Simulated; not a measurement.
# C6H5NO2: a spread of methods and bases

How do the results and run time of C6H5NO2 respond when the settings are drawn wide?

Computed with an electronic-structure code, Gaussian basis. Level: the settings change from run to run.

### Step 1. The relaxed structure

The geometry comes from an earlier relaxation with PBE0-D4 in a triple-zeta def2 set; it is a stationary point, not always the lowest conformer.

SMILES `O=[N+]([O-])c1ccccc1`, 14 atoms, charge 0, spin multiplicity 1.

Atoms are counted from 1 here; the program's logs count them from 0.

Bond lengths: O1–N2 1.212 Å, N2–O3 1.212 Å, N2–C4 1.467 Å, C4–C5 1.384 Å, C4–C9 1.384 Å, C5–C6 1.384 Å, C5–H10 1.081 Å, C6–C7 1.388 Å, C6–H11 1.083 Å, C7–C8 1.388 Å, C7–H12 1.084 Å, C8–C9 1.384 Å, C8–H13 1.083 Å, C9–H14 1.081 Å. Angles: O1–N2–O3 125.0°, O1–N2–C4 117.5°, O3–N2–C4 117.5°, N2–C4–C5 118.8°, N2–C4–C9 118.8°, C5–C4–C9 122.4°, C4–C5–C6 118.5°, C4–C5–H10 119.5°, C6–C5–H10 122.0°, C5–C6–C7 120.1°, C5–C6–H11 119.7°, C7–C6–H11 120.2°, C6–C7–C8 120.4°, C6–C7–H12 119.8°, C8–C7–H12 119.8°, C7–C8–C9 120.1°, C7–C8–H13 120.2°, C9–C8–H13 119.7° and more.

### Step 2. revPBE0/cc-pVDZ

Options: density fitting with def2-universal-jkfit, a point charge of 2.00 e beside it, D3(BJ) with three-body dispersion.

Input file in.yaml:

```yaml
crystal:
  periodic: [false, false, false]
  atoms:
    - {symbol: O, position_ang: [2.706726, -1.308398, -0.615299]}
    - {symbol: N, position_ang: [1.794448, -1.451795, 0.169319]}
    - {symbol: O, position_ang: [1.750513, -2.297702, 1.035894]}
    - {symbol: C, position_ang: [0.656878, -0.531535, 0.061949]}
    - {symbol: C, position_ang: [0.681999, 0.448278, -0.914661]}
    - {symbol: C, position_ang: [-0.394763, 1.313202, -1.009607]}
    - {symbol: C, position_ang: [-1.468398, 1.188049, -0.138544]}
    - {symbol: C, position_ang: [-1.471795, 0.196963, 0.833486]}
    - {symbol: C, position_ang: [-0.401967, -0.675068, 0.940968]}
    - {symbol: H, position_ang: [1.533837, 0.517803, -1.577008]}
    - {symbol: H, position_ang: [-0.395232, 2.087808, -1.766843]}
    - {symbol: H, position_ang: [-2.308637, 1.868008, -0.217734]}
    - {symbol: H, position_ang: [-2.311201, 0.102063, 1.511580]}
    - {symbol: H, position_ang: [-0.372409, -1.457666, 1.686512]}
basis:
  gaussian: {orbitals: cc-pVDZ, fitting: {mean_field: def2-universal-jkfit}, point_charges: [{charge: 2.00, position_ang: [5.358, 0.094, 0.888]}]}
hamiltonian: {xc: {name: revPBE0}, dispersion: d3bjatm}
```

Run with:

```sh
> dft run in.yaml --threads 2 --pin off --events-out ev --progress --plain --max-ram 32768MiB --backend cpu
```

The log of the run:

```text
Functional definition: revPBE0
  name "revPBE0"
  cite "Zhang & Yang, Phys. Rev. Lett. 80, 890 (1998) doi:10.1103/PhysRevLett.80.890"
  cite "Adamo & Barone, J. Chem. Phys. 110, 6158 (1999) doi:10.1063/1.478522"
  cite "Perdew, Burke & Ernzerhof, Phys. Rev. Lett. 77, 3865 (1996) doi:10.1103/PhysRevLett.77.3865"
  parameter a = 0.25
  parameter kappa = 1.245
  parameter beta = 0.06672455060314922
  exchange = (1 - a)*pbe_x(kappa = kappa, mu = beta*pi^2/3) + a*exact_x
  correlation = pbe_c(beta = beta)
771 factors; integrals over basis functions are off by at most 2.2e-1 eV
mean field evaluation 1: about -11873.6861 eV, gradient 6.2e1 eV
mean field evaluation 2: about -11867.5312 eV, gradient 8.8e1 eV
mean field evaluation 4: about -11881.2422 eV, gradient 9.3e0 eV
mean field evaluation 8: about -11881.3926 eV, gradient 2.8e-1 eV
mean field evaluation 16: about -11881.3928 eV, gradient 5.0e-5 eV
mean field -11881.39275487 eV, -436.6331302444 hartree, gradient 5.0e-5 eV, S^2 0.000000; 0 other end points of the search recorded, 0 dependent functions left out
reference -11881.39278488 eV, -436.6331313469 hartree; 32, 32 occupied and 119, 119 virtual orbitals, 771 factors
Total energy: -11882.25833943 eV, -436.6649398901 hartree
```

Wall time 6.5 s (2 threads of AMD EPYC 7R13, shared host).

### Step 3. wB97M-V/6-31G*

This run has multiplicity 3, density fitting with def2-universal-jkfit, a point charge of 0.50 e beside it.

Edit in.yaml of step 2 so:

```diff
@@ -18,3 +18,5 @@
 basis:
-  gaussian: {orbitals: cc-pVDZ, fitting: {mean_field: def2-universal-jkfit}, point_charges: [{charge: 2.00, position_ang: [5.358, 0.094, 0.888]}]}
-hamiltonian: {xc: {name: revPBE0}, dispersion: d3bjatm}
+  gaussian: {orbitals: "6-31G*", fitting: {mean_field: def2-universal-jkfit}, point_charges: [{charge: 0.50, position_ang: [7.611, -0.194, 0.484]}]}
+magnetization: {spin_polarized: true, initial_magnetization: 2}
+hamiltonian: {xc: {name: wB97M-V}}
+output: {forces: true}
```

Launched as before.

The log of the run:

```text
Functional definition: wB97M-V
  name "wB97M-V"
  cite "Mardirossian & Head-Gordon, J. Chem. Phys. 144, 214110 (2016) doi:10.1063/1.4952647"
  cite "Becke, J. Chem. Phys. 107, 8554 (1997) doi:10.1063/1.475007"
  cite "Vydrov & Van Voorhis, J. Chem. Phys. 133, 244103 (2010) doi:10.1063/1.3521275"
  # Of w^i u^j: cxij and so on, Table III.
  parameter omega = 0.3/bohr
  parameter cx = 0.15
  parameter cx01 = 1.007
  parameter cx10 = 0.259
  parameter css00 = 0.443
  parameter css04 = -1.437
  parameter css10 = -4.535
  parameter css20 = -3.390
  parameter css43 = 4.278
  parameter cos00 = 1.000
  parameter cos10 = 1.358
  parameter cos20 = 2.924
  parameter cos21 = -8.812
  parameter cos60 = -1.390
  parameter cos61 = 9.142
  parameter b = 6.0
  parameter c = 0.01
  gx(w, u) = 1 - cx + cx01*u + cx10*w
  gss(w, u) = css00 + css04*u^4 + css10*w + css20*w^2 + css43*w^4*u^3
  gos(w, u) = cos00 + cos10*w + (cos20 + cos21*u)*w^2 + (cos60 + cos61*u)*w^6
  exchange = spin_sum(e_x_unif_sr(omega)*gx(b97_w, b97_u_x)) + cx*exact_x_sr(omega) + exact_x_lr(omega)
  correlation = spin_sum(e_c_pw_mod_same_spin*gss(b97_w, b97_u_same))
      + integral(e_c_pw_mod_opposite_spin*gos(b97_w_opposite, b97_u_opposite)) + vv10(b, c)
771 factors; integrals over basis functions are off by at most 4.8e-2 eV
771 factors; integrals over basis functions are off by at most 3.1e-7 eV
mean field evaluation 1: about -11870.2780 eV, gradient 4.0e1 eV
mean field evaluation 2: about -11870.3373 eV, gradient 4.4e1 eV
mean field evaluation 4: about -11876.3743 eV, gradient 2.2e0 eV
mean field evaluation 8: about -11876.4607 eV, gradient 2.5e-1 eV
mean field evaluation 16: about -11876.4667 eV, gradient 1.2e-2 eV
mean field evaluation 32: about -11876.4674 eV, gradient 3.9e-3 eV
mean field evaluation 64: about -11876.3682 eV, gradient 3.3e0 eV
mean field -11876.46737331 eV, -436.4521258104 hartree, gradient 7.5e-6 eV, S^2 2.019355; 6 other end points of the search recorded, 0 dependent functions left out
the calculation of the forces begins
reference -11876.46740345 eV, -436.4521269179 hartree; 33, 31 occupied and 112, 114 virtual orbitals, 771 factors
Total energy: -11876.46740345 eV, -436.4521269179 hartree
Atom 0 at     2.706726    -1.308398    -0.615299 Å, force     2.041870     0.452818    -1.767347 eV/Å
Atom 1 at     1.794448    -1.451795     0.169319 Å, force    -3.070364     2.490564    -0.351723 eV/Å
Atom 2 at     1.750513    -2.297702     1.035894 Å, force    -0.281705    -1.705991     1.933110 eV/Å
Atom 3 at     0.656878    -0.531535     0.061949 Å, force     4.542176    -2.525158    -0.724368 eV/Å
Atom 4 at     0.681999     0.448278    -0.914661 Å, force    -1.011141     2.903932    -2.115823 eV/Å
Atom 5 at    -0.394763     1.313202    -1.009607 Å, force     4.027679    -0.863306    -1.961857 eV/Å
Atom 6 at    -1.468398     1.188049    -0.138544 Å, force    -2.824806     0.920854     1.069394 eV/Å
Atom 7 at    -1.471795     0.196963     0.833486 Å, force     0.896707    -1.996363     1.331760 eV/Å
Atom 8 at    -0.401967    -0.675068     0.940968 Å, force    -4.255551     0.361473     2.623572 eV/Å
Atom 9 at     1.533837     0.517803    -1.577008 Å, force     0.021121    -0.016123    -0.022354 eV/Å
Atom 10 at    -0.395232     2.087808    -1.766843 Å, force     0.030462     0.041682    -0.069267 eV/Å
Atom 11 at    -2.308637     1.868008    -0.217734 Å, force    -0.038362     0.020262     0.003134 eV/Å
Atom 12 at    -2.311201     0.102063     1.511580 Å, force    -0.038057    -0.017276     0.039427 eV/Å
Atom 13 at    -0.372409    -1.457666     1.686512 Å, force     0.007656    -0.036859     0.021129 eV/Å
Dipole moment:    -1.202321     0.930686    -0.102853 e Å
```

It took 1.7 min on 2 threads of AMD EPYC 7R13, shared host; peak memory 0.91 GiB.

Largest force 5.247 eV/Å, dipole 7.32 D, ⟨S²⟩ 2.019.

### Step 4. rPW86-PBE/6-31++G**

Set apart from the defaults: charge -1, multiplicity 2, atoms shaken by 0.15 Å, high accuracy.

Input file in.yaml:

```yaml
crystal:
  periodic: [false, false, false]
  atoms:
    - {symbol: O, position_ang: [2.772346, -1.499214, -0.799531]}
    - {symbol: N, position_ang: [1.739233, -1.778952, -0.083524]}
    - {symbol: O, position_ang: [1.761970, -2.335131, 0.884014]}
    - {symbol: C, position_ang: [0.791455, -0.538343, -0.101752]}
    - {symbol: C, position_ang: [0.599336, 0.428579, -0.887659]}
    - {symbol: C, position_ang: [-0.329468, 1.175659, -1.090185]}
    - {symbol: C, position_ang: [-1.463199, 1.004624, -0.253539]}
    - {symbol: C, position_ang: [-1.342369, -0.001807, 0.776644]}
    - {symbol: C, position_ang: [-0.311710, -0.773943, 0.957329]}
    - {symbol: H, position_ang: [1.470734, 0.718654, -1.290958]}
    - {symbol: H, position_ang: [-0.545381, 2.219369, -1.876175]}
    - {symbol: H, position_ang: [-2.114244, 1.966159, -0.447110]}
    - {symbol: H, position_ang: [-2.108802, -0.109462, 1.492141]}
    - {symbol: H, position_ang: [-0.358849, -1.411692, 1.664915]}
basis:
  gaussian: {orbitals: "6-31++G**"}
total_charge: -1
magnetization: {spin_polarized: true, initial_magnetization: 1}
hamiltonian: {xc: {name: rPW86-PBE}}
accuracy: high
```

Launched as before.

The log of the run:

```text
Functional definition: rPW86-PBE
  name "rPW86-PBE"
  cite "Murray, Lee & Langreth, J. Chem. Theory Comput. 5, 2754 (2009) doi:10.1021/ct900365q"
  cite "Perdew, Burke & Ernzerhof, Phys. Rev. Lett. 77, 3865 (1996) doi:10.1103/PhysRevLett.77.3865"
  parent pbe
  exchange = rpw86_x
  correlation = pbe_c
4248 factors; integrals over basis functions are off by at most 3.0e-9 eV
mean field evaluation 1: about -11879.9951 eV, gradient 7.0e1 eV
mean field evaluation 2: about -11578.9880 eV, gradient 2.1e2 eV
mean field evaluation 4: about -11890.7493 eV, gradient 5.1e1 eV
mean field evaluation 8: about -11905.2479 eV, gradient 1.5e0 eV
mean field evaluation 16: about -11905.2517 eV, gradient 7.3e-3 eV
mean field evaluation 32: about -11905.2517 eV, gradient 1.2e-6 eV
mean field -11905.25171507 eV, -437.5099308593 hartree, gradient 3.3e-8 eV, S^2 0.752886; 4 other end points of the search recorded, 0 dependent functions left out
reference -11905.25173050 eV, -437.5099314266 hartree; 33, 32 occupied and 168, 169 virtual orbitals, 4248 factors
Total energy: -11905.25173050 eV, -437.5099314266 hartree
```

Run time: 91 s. Hardware: 2 threads of AMD EPYC 7R13, shared host; peak memory 1.8 GiB.

⟨S²⟩ 0.753.

### Step 5. SPW92/6-31G

Input file in.yaml:

```yaml
crystal:
  periodic: [false, false, false]
  atoms:
    - {symbol: O, position_ang: [2.706726, -1.308398, -0.615299]}
    - {symbol: N, position_ang: [1.794448, -1.451795, 0.169319]}
    - {symbol: O, position_ang: [1.750513, -2.297702, 1.035894]}
    - {symbol: C, position_ang: [0.656878, -0.531535, 0.061949]}
    - {symbol: C, position_ang: [0.681999, 0.448278, -0.914661]}
    - {symbol: C, position_ang: [-0.394763, 1.313202, -1.009607]}
    - {symbol: C, position_ang: [-1.468398, 1.188049, -0.138544]}
    - {symbol: C, position_ang: [-1.471795, 0.196963, 0.833486]}
    - {symbol: C, position_ang: [-0.401967, -0.675068, 0.940968]}
    - {symbol: H, position_ang: [1.533837, 0.517803, -1.577008]}
    - {symbol: H, position_ang: [-0.395232, 2.087808, -1.766843]}
    - {symbol: H, position_ang: [-2.308637, 1.868008, -0.217734]}
    - {symbol: H, position_ang: [-2.311201, 0.102063, 1.511580]}
    - {symbol: H, position_ang: [-0.372409, -1.457666, 1.686512]}
basis:
  gaussian: {orbitals: 6-31G}
hamiltonian: {xc: {name: SPW92}}
output: {forces: true}
```

The command is unchanged.

The log of the run (excerpt; [...] marks lines left out):

```text
Functional definition: SPW92
  name "SPW92"
  cite "Dirac, Proc. Camb. Phil. Soc. 26, 376 (1930) doi:10.1017/S0305004100016108"
  cite "Slater, Phys. Rev. 81, 385 (1951) doi:10.1103/PhysRev.81.385"
  cite "Perdew & Wang, Phys. Rev. B 45, 13244 (1992) doi:10.1103/PhysRevB.45.13244"
[...]
1214 factors; integrals over basis functions are off by at most 1.9e-4 eV
[...]
mean field -11782.65012351 eV, -433.0044054717 hartree, gradient 4.0e-5 eV, S^2 0.000000; 0 other end points of the search recorded, 0 dependent functions left out
[...]
reference -11782.65014494 eV, -433.0044062595 hartree; 32, 32 occupied and 59, 59 virtual orbitals, 1214 factors
Total energy: -11782.65014494 eV, -433.0044062595 hartree
Atom 0 at     2.706726    -1.308398    -0.615299 Å, force     2.589069     0.548700    -2.364235 eV/Å
[...]
Atom 4 at     0.681999     0.448278    -0.914661 Å, force    -0.009887    -0.037160     0.043989 eV/Å
Atom 5 at    -0.394763     1.313202    -1.009607 Å, force     0.023967     0.003064    -0.020868 eV/Å
Atom 6 at    -1.468398     1.188049    -0.138544 Å, force    -0.046761     0.038380    -0.004088 eV/Å
Atom 7 at    -1.471795     0.196963     0.833486 Å, force    -0.000820    -0.022494     0.022573 eV/Å
Atom 8 at    -0.401967    -0.675068     0.940968 Å, force     0.039858     0.014058    -0.040268 eV/Å
Atom 9 at     1.533837     0.517803    -1.577008 Å, force     0.427952    -0.018790    -0.280820 eV/Å
Atom 10 at    -0.395232     2.087808    -1.766843 Å, force     0.001567     0.319085    -0.313500 eV/Å
Atom 11 at    -2.308637     1.868008    -0.217734 Å, force    -0.347623     0.281192    -0.032873 eV/Å
Atom 12 at    -2.311201     0.102063     1.511580 Å, force    -0.345728    -0.040876     0.280917 eV/Å
Atom 13 at    -0.372409    -1.457666     1.686512 Å, force     0.072954    -0.386500     0.328000 eV/Å
Dipole moment:    -0.741687     0.600093    -0.069966 e Å
```

It took 3.4 s on 2 threads of AMD EPYC 7R13, shared host.

Largest force 3.549 eV/Å, dipole 4.59 D.

(Continued in part 2 of 2.)
